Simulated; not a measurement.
# Os in [Xe] 4f14 5d6 6s2: an all-electron calculation

Wanted: eigenvalues, radial structure and energy terms of neutral osmium.

Program: a radial shooting solver on a logarithmic mesh, Libxc functionals. Level of theory: scalar-relativistic Kohn-Sham, BLYP, spin-unpolarised, spherical densities, finite nucleus. These are calculated values, not measurements, unless marked.

## (1) Starting point

```
element            : osmium (Z = 76)
charge             : 0
electrons          : 76
configuration      : [Xe] 4f14 5d6 6s2
nuclear rms radius : 5.4126 fm
```

Outer shells as boxes (Hund's rule):

Os
```
[Xe] core
4f [↑↓][↑↓][↑↓][↑↓][↑↓][↑↓][↑↓]
5d [↑↓][↑ ][↑ ][↑ ][↑ ]
6s [↑↓]
```

## (2) The calculation

The run's settings:

```text
Z 76
configuration [Xe] 4f14 5d6 6s2
relativity scalar-relativistic
functional b88,lyp
spin unpolarised
nucleus finite rms 5.4126 fm
c 137.035999084
```

**Question.** What will this run give?

**Answer**, as computed:

| quantity | value |
| --- | --- |
| total energy | -17251.7007 hartree |
| exchange-correlation share of it | 1.97 % |
| −T/E | 1.1079 |
| highest occupied level | 6s, -6.056 eV |
| most extended occupied level | 6s, <r> = 2.99 bohr |
| radius at density 0.001 e/bohr³ | 4.62 bohr |
| maxima of the radial density | 4 |
| ionisation energy, NIST | 8.438 (exp.) eV |

**Reading.** The radial density shows 4 maxima for 6 occupied principal shells; where shells overlap, one shows as a shoulder or not at all. −T/E is 1.108: with relativity the kinetic term as defined here no longer equals −E. The top level binds by 6.056 eV, 72 % of the NIST ionisation energy of 8.438 eV; the potential of a semilocal functional falls off too fast, so its top eigenvalue is too shallow. Spin polarisation and multiplet splitting are left out. Spin-orbit splitting is averaged out at the scalar-relativistic level.

**Sources of the measured values.**

From NIST: ionisation energy of Os 8.43823 eV.

Time and hardware: the run behind this took 0.21 s of wall time on one thread (processor not recorded).
